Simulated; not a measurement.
**NaBr (singlet): correlated methods under varied settings at distance Br1–Na2 = 4.043 Å**

What do other methods and options give for NaBr (singlet) at this geometry, and how long do they take?

Program: an electronic-structure code, Gaussian basis. Level of theory: the settings change from run to run. These are calculated values, not measurements.

54 further runs of the same task are left out: 33 for a known fault of the program, 19 that didn't finish, 2 set aside as unsound or not needed. Runs told in other sessions of the task aren't counted.

## (1) What is computed

The geometry derives from a PBE0/def2-TZVP stationary point (not a proven minimum). One bond is set to the value named and the two fragments are kept rigid. No spin-orbit coupling is included. The filled d shell of Br may be among the frozen orbitals whatever the setting's name suggests.

2 atoms, charge 0, spin multiplicity 1.

Atoms are counted from 1 here; the program's logs count them from 0.

No contacts short enough for the rule that draws bonds.

As a file:

```
Br    0.00000    0.00000    0.00000
Na    0.00000    0.00000    4.04300
```

## (2) CCSD on RHF/cc-pVDZ

File in.yaml:

```yaml
crystal:
  periodic: [false, false, false]
  atoms:
    - {symbol: Br, position_ang: [0.000000, 0.000000, 0.000000]}
    - {symbol: Na, position_ang: [0.000000, 0.000000, 4.043000]}
basis:
  gaussian: {orbitals: cc-pVDZ}
magnetization: {spin_polarized: false}
correlation: {method: ccsd, electrons: all, diis_vectors: 2}
accuracy: high
```

The run is started by

```
$ dft run in.yaml --threads 1 --pin off --events-out ev --progress --plain --max-ram 2393MiB
```

Log (excerpt; [...] marks lines left out):

```text
Functional definition: HF
  name "HF"
  cite "Fock, Z. Phys. 61, 126 (1930) doi:10.1007/BF01340294"
  parent pbe
[...]
811 factors; integrals over basis functions are off by at most 4.6e-9 eV
[...]
mean field -74403.01992623 eV, -2734.2605501107 hartree, gradient 2.8e-8 eV, S^2 0.000000; 0 other end points of the search recorded, 0 dependent functions left out
reference -74403.01992623 eV, -2734.2605501107 hartree; 23, 23 occupied and 22, 22 virtual orbitals, 811 factors
second order -3.83490166 eV of doubles, -0.00000000 eV of singles
cycle   1  -3.97165969 eV  change   -1.4e-1 eV  update   4.6e-2
[...]
cycle  39  -4.04438335 eV  change  -6.4e-10 eV  update   4.0e-9
Total energy: -74407.06430958 eV, -2734.4091784576 hartree
```

It took 2.6 s on 1 thread of INTEL XEON PLATINUM 8581C at 2.10GHz, shared host.

From the report: correlation -4.0444 eV; T1 0.008; largest double amplitude 0.04.

## (3) CCSD(T) on UHF/cc-pVTZ-DK

File in.yaml:

```yaml
crystal:
  periodic: [false, false, false]
  atoms:
    - {symbol: Br, position_ang: [0.000000, 0.000000, 0.000000]}
    - {symbol: Na, position_ang: [0.000000, 0.000000, 4.043000]}
basis:
  gaussian: {orbitals: cc-pVTZ-DK}
magnetization: {spin_polarized: true, initial_magnetization: 0}
correlation: {method: ccsd_t, electrons: outside_noble_gas, diis_vectors: 12}
accuracy: high
output: {forces: true}
```

The command is unchanged.

Log (excerpt; [...] marks lines left out):

```text
Functional definition: HF
  name "HF"
  cite "Fock, Z. Phys. 61, 126 (1930) doi:10.1007/BF01340294"
  parent pbe
[...]
935 factors; integrals over basis functions are off by at most 4.8e-9 eV
[...]
mean field -75281.41770887 eV, -2766.5410732232 hartree, gradient 1.8e-8 eV, S^2 0.000000; 10 other end points of the search recorded, 0 dependent functions left out
determinant -75281.41770887 eV, -2766.5410732232 hartree, with singles and doubles -75286.43657896 eV, -2766.7255132971 hartree
determinant -75280.25066379 eV, -2766.4981851078 hartree, with singles and doubles -75284.43682573 eV, -2766.6520237214 hartree
determinant -75278.35190189 eV, -2766.4284068947 hartree, with singles and doubles -75282.52995674 eV, -2766.5819475788 hartree
determinant -75278.32098357 eV, -2766.4272706677 hartree, with singles and doubles -75282.53300454 eV, -2766.5820595832 hartree
[...]
determinant -75278.08161687 eV, -2766.4184741034 hartree, with singles and doubles -75282.32150416 eV, -2766.5742870875 hartree
19 core orbitals not correlated: weight in the atoms' cores, before any rotation towards them, 1.000 or more for the frozen orbitals, at most 0.000 for the correlated occupied ones
reference -75281.41770887 eV, -2766.5410732232 hartree; 4, 4 occupied and 54, 54 virtual orbitals, 935 factors
second order -4.61903894 eV of doubles, -0.00000000 eV of singles
cycle   1  -5.00985126 eV  change   -5.0e-2 eV  update   1.8e-2
[...]
cycle  25  -5.01555536 eV  change  -2.0e-10 eV  update  7.2e-10
perturbative correction -0.18201501 eV, -0.0066889283 hartree
[...]
Total energy: -75286.61527924 eV, -2766.7320804114 hartree
Relativity: scalar
Atom 0 at     0.000000     0.000000     0.000000 Å, force     0.000000     0.000000     1.079598 eV/Å
Atom 1 at     0.000000     0.000000     4.043000 Å, force    -0.000000    -0.000000    -1.079598 eV/Å
Dipole moment:     0.000000    -0.000000     3.418371 e Å
```

Wall time 25 s (1 thread of INTEL XEON PLATINUM 8581C at 2.10GHz, shared host); peak memory 0.46 GiB.

From the report: ⟨S²⟩ of the determinant 0.000 (pure singlet: 0.00); correlation -5.1976 eV; T1 0.012; largest double amplitude 0.04.

## (4) CCSDT(Q)/6-31G

File in.yaml:

```yaml
crystal:
  periodic: [false, false, false]
  atoms:
    - {symbol: Br, position_ang: [0.000000, 0.000000, 0.000000]}
    - {symbol: Na, position_ang: [0.000000, 0.000000, 4.043000]}
basis:
  gaussian: {orbitals: 6-31G}
magnetization: {spin_polarized: true, initial_magnetization: 0}
hamiltonian: {xc: {name: r2SCAN}}
correlation: {method: ccsdt_q, electrons: outside_noble_gas}
```

Launched as before.

Log (excerpt; [...] marks lines left out):

```text
Functional definition: r2SCAN
  name "r2SCAN"
  cite "Furness, Kaplan, Ning, Perdew & Sun, J. Phys. Chem. Lett. 11, 8208 (2020) doi:10.1021/acs.jpclett.0c02405"
  cite "Furness, Kaplan, Ning, Perdew & Sun, J. Phys. Chem. Lett. 11, 9248 (2020) doi:10.1021/acs.jpclett.0c03077"
  parent r2scan
[...]
646 factors; integrals over basis functions are off by at most 1.5e-7 eV
[...]
mean field -74451.08337219 eV, -2736.0268491713 hartree, gradient 8.3e-6 eV, S^2 0.000000; 11 other end points of the search recorded, 0 dependent functions left out
19 core orbitals not correlated: weight in the atoms' cores, before any rotation towards them, 1.000 or more for the frozen orbitals, at most 0.000 for the correlated occupied ones
reference -74393.66026483 eV, -2733.9165888985 hartree; 4, 4 occupied and 19, 19 virtual orbitals, 646 factors
second order -1.22437926 eV of doubles, -0.09533100 eV of singles
cycle   1  -1.34544868 eV  change   -2.8e-2 eV  update   8.1e-2
[...]
cycle  18  -1.46087423 eV  change    1.3e-8 eV  update   8.5e-7
perturbative correction 0.00013586 eV, 0.0000049928 hartree
Total energy: -74395.12100321 eV, -2733.9702700436 hartree
```

Wall time 15 s (1 thread of INTEL XEON PLATINUM 8581C at 2.10GHz, shared host).

From the report: ⟨S²⟩ of the determinant 0.000 (pure singlet: 0.00); correlation -1.4607 eV; T1 0.022; largest double amplitude 0.04. The orbitals are Kohn-Sham ones, so correlation energy and T1 don't compare with those on Hartree-Fock orbitals.

## (5) NEVPT2(6,6)/cc-pVDZ

File in.yaml:

```yaml
crystal:
  periodic: [false, false, false]
  atoms:
    - {symbol: Br, position_ang: [0.000000, 0.000000, 0.000000]}
    - {symbol: Na, position_ang: [0.000000, 0.000000, 4.043000]}
basis:
  gaussian: {orbitals: cc-pVDZ, point_charges: [{charge: -0.50, position_ang: [3.919, -0.643, 0.977]}]}
correlation: {method: sc_nevpt2, electrons: outside_noble_gas, active_space: {window: {electrons: 6, orbitals: 6}, states: [{multiplicity: 1, weights: [1, 0.5, 1]}]}}
scf: {lower_state_search: light}
```

The command is unchanged.

Log (excerpt; [...] marks lines left out):

```text
Functional definition: HF
  name "HF"
  cite "Fock, Z. Phys. 61, 126 (1930) doi:10.1007/BF01340294"
  parent pbe
[...]
816 factors; integrals over basis functions are off by at most 1.1e-7 eV
[...]
mean field -74402.70852892 eV, -2734.2491064706 hartree, gradient 2.3e-6 eV, S^2 0.000000; 0 other end points of the search recorded, 0 dependent functions left out
reference -74402.70852892 eV, -2734.2491064706 hartree; 23, 23 occupied and 22, 22 virtual orbitals, 816 factors
state -74403.01124361 eV, -2734.2602310303 hartree
state -74402.42908220 eV, -2734.2388369931 hartree
state -74402.24436195 eV, -2734.2320486492 hartree
state -74403.01124361 eV, -2734.2602310303 hartree; corrected -74405.72918021 eV, -2734.3601133580 hartree
state -74402.42908220 eV, -2734.2388369931 hartree; corrected -74404.52248955 eV, -2734.3157682944 hartree
state -74402.24436195 eV, -2734.2320486492 hartree; corrected -74404.55398333 eV, -2734.3169256695 hartree
[...]
state -74402.92939290 eV, -2734.2572230721 hartree; corrected -74405.66681209 eV, -2734.3578213720 hartree
state -74402.46362086 eV, -2734.2401062654 hartree; corrected -74404.63424977 eV, -2734.3198754064 hartree
state -74402.26996366 eV, -2734.2329894947 hartree; corrected -74404.56921827 eV, -2734.3174855432 hartree
state -74402.92939290 eV, -2734.2572230721 hartree; corrected -74405.66681209 eV, -2734.3578213720 hartree
state -74402.46362086 eV, -2734.2401062654 hartree; corrected -74404.63424977 eV, -2734.3198754064 hartree
state -74402.26996366 eV, -2734.2329894947 hartree; corrected -74404.56921827 eV, -2734.3174855432 hartree
[...]
an earlier search ended where averaged states of different weights were degenerate, so these states were given the mean of their weights and the orbitals were optimised with it; in the result, neighbours among these states lie up to 1.9e-1 eV apart
WARN: the results are in doubt because another end's mean lies 0.015 eV lower, and its corrected mean 0.013 eV higher
Total energy: -74405.02776525 eV, -2734.3343368337 hartree
In doubt: another end's mean lies 0.015 eV lower, and its corrected mean 0.013 eV higher
```

Wall time 24 s (1 thread of INTEL XEON PLATINUM 8581C at 2.10GHz, shared host).

From the report: 400 determinants; active occupations (of the averaged states) 1.99, 1.69, 1.68, 0.61, 0.01, 0.01. The program marks this result as in doubt; its last lines say why.

## (6) All runs side by side

 † marks a result that the program doubts.

| level | correlated | functions | energy (eV) | time |
| --- | --- | --- | --- | --- |
| CCSD on RHF/cc-pVDZ | all | 45 | -74407.0643 | 2.6 s |
| CCSD(T) on UHF/cc-pVTZ-DK | outside noble gas | 77 | -75286.6153 | 25 s |
| CCSDT(Q)/6-31G (on r2SCAN orbitals) | outside noble gas | 42 | -74395.1210 | 15 s |
| NEVPT2(6,6)/cc-pVDZ (mean of several states, beside a point charge) † | outside noble gas | 45 | -74405.0278 | 24 s |

## (7) Outcome

```
quantity                            value
    runs                                4
quickest       CCSD on RHF/cc-pVDZ, 2.6 s
 slowest  CCSD(T) on UHF/cc-pVTZ-DK, 25 s
```

**Reading.** Total energies in different bases, with other cores or another treatment of relativity can't be set against each other. «valence» and «outside noble gas» are the program's key words; the logs give how many orbitals each freezes, and for Ga to Kr the 3d shell needn't follow the word's plain sense. CCSD(T) on UHF/cc-pVTZ-DK took 10 times as long as CCSD on RHF/cc-pVDZ; the jobs differ in more than the method.

Hardware used for the timed runs behind this: one thread of Intel Xeon Platinum 8581C. The machines were shared, and the program was a development build.
